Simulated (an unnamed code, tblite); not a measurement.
# The cluster Al₅N₅: isomers from a random search, part 2 of 2

Aim: relax the candidate shapes of the cluster Al₅N₅ that a cheap search turned up, and see how the levels of theory order them.

unnamed code, Gaussian basis; relaxed with B3LYP-D4/def2-SVP, singlet. Earlier steps stand in the parts before.

## 8. Candidate A, PBE-D4/def2-TZVP

Input file in.yaml:

```yaml
crystal:
  periodic: [false, false, false]
  atoms:
    - {symbol: Al, position_ang: [3.071097, 0.289344, 1.107820]}
    - {symbol: Al, position_ang: [-0.407687, -0.451763, -0.510768]}
    - {symbol: Al, position_ang: [-0.384602, -2.831689, -2.530880]}
    - {symbol: Al, position_ang: [-0.557774, 2.499001, 2.044725]}
    - {symbol: Al, position_ang: [-3.139130, -1.077267, -1.887451]}
    - {symbol: N, position_ang: [1.299562, -0.211565, 0.176046]}
    - {symbol: N, position_ang: [-0.623110, 0.962033, 0.671831]}
    - {symbol: N, position_ang: [1.356431, 1.504505, 1.699307]}
    - {symbol: N, position_ang: [-1.324494, -1.469900, -1.658963]}
    - {symbol: N, position_ang: [0.709707, 0.787300, 0.888323]}
basis:
  gaussian: {orbitals: def2-TZVP, initial_orbitals: start.molden}
hamiltonian: {xc: pbe, dispersion: d4}
scf: {omitted_lower_state_checks: [starts]}
output: {forces: true, orbitals: {seedname: orbitals}}
```

Run with:

```console
dft run in.yaml --threads 4 --pin off --events-out ev --progress --plain --max-ram 4787MiB
```

What it wrote, cut to the lines that bear on the results:

```text
Functional definition: PBE
  name "PBE"
  cite "Perdew, Burke & Ernzerhof, Phys. Rev. Lett. 77, 3865 (1996) doi:10.1103/PhysRevLett.77.3865"
  parent pbe
[...]
2070 factors; their error is unknown
[...]
mean field -40412.50642949 eV, -1485.1322187031 hartree, gradient 9.0e-6 eV, S^2 0.000000; 0 other end points of the search recorded, 0 dependent functions left out
[...]
reference -40412.50647481 eV, -1485.1322203686 hartree; 50, 50 occupied and 290, 290 virtual orbitals, 2070 factors
Total energy: -40413.10647481 eV, -1485.1542699618 hartree
Atom 0 at     3.071097     0.289344     1.107820 Å, force    -0.072605     0.067262     0.039762 eV/Å
Atom 1 at    -0.407687    -0.451763    -0.510768 Å, force    -0.009099    -0.013119    -0.009222 eV/Å
Atom 2 at    -0.384602    -2.831689    -2.530880 Å, force    -0.019148     0.078414     0.061206 eV/Å
Atom 3 at    -0.557774     2.499001     2.044725 Å, force     0.101692    -0.035402    -0.003034 eV/Å
Atom 4 at    -3.139130    -1.077267    -1.887451 Å, force     0.098751     0.003966     0.036196 eV/Å
Atom 5 at     1.299562    -0.211565     0.176046 Å, force     0.318911    -0.366613    -0.240125 eV/Å
Atom 6 at    -0.623110     0.962033     0.671831 Å, force    -0.519908     0.143958    -0.026373 eV/Å
Atom 7 at     1.356431     1.504505     1.699307 Å, force     0.427631     0.477760     0.533595 eV/Å
Atom 8 at    -1.324494    -1.469900    -1.658963 Å, force    -0.115289    -0.120955    -0.143188 eV/Å
Atom 9 at     0.709707     0.787300     0.888323 Å, force    -0.210935    -0.235271    -0.248817 eV/Å
Dipole moment:    -0.574392    -0.636458    -0.720153 e Å
Checks for a lower state left out: starts
```

Wall time 7.5 s (4 threads of Arm Neoverse V2, shared host); peak memory 0.73 GiB.

From the report: HOMO -4.33 eV, LUMO -2.94 eV.

## 9. Candidate A, r2SCAN-D4/def2-TZVP

Changes to in.yaml since step 8:

```diff
@@ -15,4 +15,4 @@
   gaussian: {orbitals: def2-TZVP, initial_orbitals: start.molden}
-hamiltonian: {xc: pbe, dispersion: d4}
+hamiltonian: {xc: r2scan, dispersion: d4}
 scf: {omitted_lower_state_checks: [starts]}
-output: {forces: true, orbitals: {seedname: orbitals}}
+output: {orbitals: {seedname: orbitals}}
```

Launched as before.

What it wrote:

```text
Functional definition: r2SCAN
  name "r2SCAN"
  cite "Furness, Kaplan, Ning, Perdew & Sun, J. Phys. Chem. Lett. 11, 8208 (2020) doi:10.1021/acs.jpclett.0c02405"
  cite "Furness, Kaplan, Ning, Perdew & Sun, J. Phys. Chem. Lett. 11, 9248 (2020) doi:10.1021/acs.jpclett.0c03077"
  parent r2scan
  parameter k0 = 0.174
  parameter k1 = 0.065
  parameter a1 = 4.9479
  exchange = r2scan_x(k0 = k0, k1 = k1, a1 = a1)
  correlation = r2scan_c
these checks for a lower state are left out or cut short: starts
2070 factors; their error is unknown
mean field evaluation 1: about -40430.8731 eV, gradient 9.7e0 eV
mean field evaluation 2: about -40430.9591 eV, gradient 1.5e-1 eV
mean field evaluation 4: about -40430.9451 eV, gradient 5.0e-4 eV
mean field -40430.94513598 eV, -1485.8098286684 hartree, gradient 1.8e-5 eV, S^2 0.000000; 0 other end points of the search recorded, 0 dependent functions left out
reference -40430.94514975 eV, -1485.8098291743 hartree; 50, 50 occupied and 290, 290 virtual orbitals, 2070 factors
Total energy: -40431.08978175 eV, -1485.8151443023 hartree
Checks for a lower state left out: starts
```

It took 14 s on 4 threads of Arm Neoverse V2, shared host; peak memory 0.78 GiB.

HOMO -4.48 eV, LUMO -2.86 eV.

## 10. Candidate A, HSE06-D4/def2-TZVP

Changes to in.yaml since step 9:

```diff
@@ -15,3 +15,3 @@
   gaussian: {orbitals: def2-TZVP, initial_orbitals: start.molden}
-hamiltonian: {xc: r2scan, dispersion: d4}
+hamiltonian: {xc: hse06, dispersion: d4}
 scf: {omitted_lower_state_checks: [starts]}
```

Launched as before.

What it wrote, cut to the lines that bear on the results:

```text
Functional definition: HSE06
  name "HSE06"
  cite "Heyd, Scuseria & Ernzerhof, J. Chem. Phys. 118, 8207 (2003) doi:10.1063/1.1564060"
  cite "Krukau, Vydrov, Izmaylov & Scuseria, J. Chem. Phys. 125, 224106 (2006) doi:10.1063/1.2404663"
  cite "Heyd & Scuseria, J. Chem. Phys. 120, 7274 (2004) doi:10.1063/1.1668634"
  cite "Ernzerhof & Perdew, J. Chem. Phys. 109, 3313 (1998) doi:10.1063/1.476928"
  cite "Perdew, Burke & Ernzerhof, Phys. Rev. Lett. 77, 3865 (1996) doi:10.1103/PhysRevLett.77.3865"
  parent pbe
[...]
  # The whole range is PBE's own exchange, as in plane waves. The composition of these papers is wPBEh.
[...]
2170 factors; their error is unknown
152 factors; integrals over basis functions are off by at most 4.3e-7 eV
[...]
mean field -40413.59619132 eV, -1485.1722667115 hartree, gradient 7.7e-5 eV, S^2 0.000000; 0 other end points of the search recorded, 0 dependent functions left out
reference -40413.59623686 eV, -1485.1722683853 hartree; 50, 50 occupied and 290, 290 virtual orbitals, 2170 factors
Total energy: -40414.09444848 eV, -1485.1905773247 hartree
Checks for a lower state left out: starts
```

It took 13 s on 4 threads of Arm Neoverse V2, shared host; peak memory 1.6 GiB.

From the report: HOMO -4.81 eV, LUMO -2.61 eV.

## 11. Candidate A, revPBE-D4/def2-TZVP

Changes to in.yaml since step 10:

```diff
@@ -15,3 +15,3 @@
   gaussian: {orbitals: def2-TZVP, initial_orbitals: start.molden}
-hamiltonian: {xc: hse06, dispersion: d4}
+hamiltonian: {xc: {name: revPBE}, dispersion: d4}
 scf: {omitted_lower_state_checks: [starts]}
```

The command is unchanged.

What it wrote:

```text
Functional definition: revPBE
  name "revPBE"
  cite "Zhang & Yang, Phys. Rev. Lett. 80, 890 (1998) doi:10.1103/PhysRevLett.80.890"
  cite "Perdew, Burke & Ernzerhof, Phys. Rev. Lett. 77, 3865 (1996) doi:10.1103/PhysRevLett.77.3865"
  parameter kappa = 1.245
  parameter beta = 0.06672455060314922
  exchange = pbe_x(kappa = kappa, mu = beta*pi^2/3)
  correlation = pbe_c(beta = beta)
these checks for a lower state are left out or cut short: starts
2070 factors; their error is unknown
mean field evaluation 1: about -40429.3284 eV, gradient 1.4e1 eV
mean field evaluation 2: about -40429.4911 eV, gradient 2.6e-1 eV
mean field evaluation 4: about -40429.4711 eV, gradient 1.7e-3 eV
mean field -40429.47107055 eV, -1485.7556577629 hartree, gradient 8.7e-6 eV, S^2 0.000000; 0 other end points of the search recorded, 0 dependent functions left out
reference -40429.47112689 eV, -1485.7556598335 hartree; 50, 50 occupied and 290, 290 virtual orbitals, 2070 factors
Total energy: -40430.94101336 eV, -1485.8096771649 hartree
Checks for a lower state left out: starts
```

It took 6.5 s on 4 threads of Arm Neoverse V2, shared host; peak memory 0.73 GiB.

Report: HOMO -4.29 eV, LUMO -2.88 eV.

## 12. Candidate A, CCSD(T)/def2-SVP

Changes to in.yaml since step 11:

```diff
@@ -14,4 +14,4 @@
 basis:
-  gaussian: {orbitals: def2-TZVP, initial_orbitals: start.molden}
-hamiltonian: {xc: {name: revPBE}, dispersion: d4}
+  gaussian: {orbitals: def2-SVP, initial_orbitals: start.molden}
+correlation: {method: ccsd_t}
 scf: {omitted_lower_state_checks: [starts]}
```

Launched as before.

What it wrote, cut to the lines that bear on the results:

```text
Functional definition: HF
  name "HF"
  cite "Fock, Z. Phys. 61, 126 (1930) doi:10.1007/BF01340294"
  parent pbe
[...]
1502 factors; integrals over basis functions are off by at most 8.6e-4 eV
[...]
mean field -40306.72030125 eV, -1481.2446501947 hartree, gradient 1.5e-6 eV, S^2 0.000000; 0 other end points of the search recorded, 0 dependent functions left out; unrestricted orbitals would lower it
[...]
30 core orbitals not correlated: weight in the atoms' cores, before any rotation towards them, 1.000 or more for the frozen orbitals, at most 0.000 for the correlated occupied ones
reference -40306.72030125 eV, -1481.2446501947 hartree; 20, 20 occupied and 110, 110 virtual orbitals, 1502 factors
second order -29.05332493 eV of doubles, -0.00000000 eV of singles
cycle   1  -28.49992618 eV  change    5.5e-1 eV  update   2.0e-1
[...]
cycle  12  -30.08916178 eV  change   -3.6e-5 eV  update   1.6e-5
perturbative correction -1.43402429 eV, -0.0526994206 hartree
Total energy: -40338.24348732 eV, -1482.4031059157 hartree
Checks for a lower state left out: starts
```

Wall time 32 s (4 threads of Arm Neoverse V2, shared host); peak memory 1.2 GiB.

From the report: Hartree-Fock HOMO -7.10 eV, LUMO 0.48 eV; T1 0.021. Doubts: large T1 diagnostic, restricted state is unstable towards broken spin symmetry.

## 13. A against B

The energies of B at these levels come from its own runs, whose logs aren't repeated here.

```csv
level,A above B (eV),time
GFN1-xTB,-5.147,-
GFN2-xTB,+3.484,-
HF/def2-SVP†,+1.387,
PBE-D4/def2-TZVP,+1.986,14 s
revPBE-D4/def2-TZVP,+1.739,13 s
r2SCAN-D4/def2-TZVP,+3.080,26 s
PBE0-D4/def2-TZVP,+2.027,32 s
HSE06-D4/def2-TZVP,+2.036,33 s
MP2/def2-SVP†,+2.745,
CCSD/def2-SVP†,+1.566,
CCSD(T)/def2-SVP†,+1.685,63 s
```

Times add the two runs. † marks a level with a doubtful state (flagged, unstable, out of aufbau order, or strongly spin-contaminated); such levels are left out of the summary. CCSD(T)/def2-SVP is no safe reference here (large T1 diagnostic).

## 14. Results

What follows sums up all 2 parts.

| quantity | value |
| --- | --- |
| A above B, range of the levels free of doubt, tight binding aside | +1.739 to +3.080 eV |
| levels that put A lower | GFN1-xTB |

In words: The levels disagree on A and B: 1 of 7 put A lower. A random search of this size may have missed the true lowest shape. Only singlets are compared; another spin may lie lower and prefer another shape.
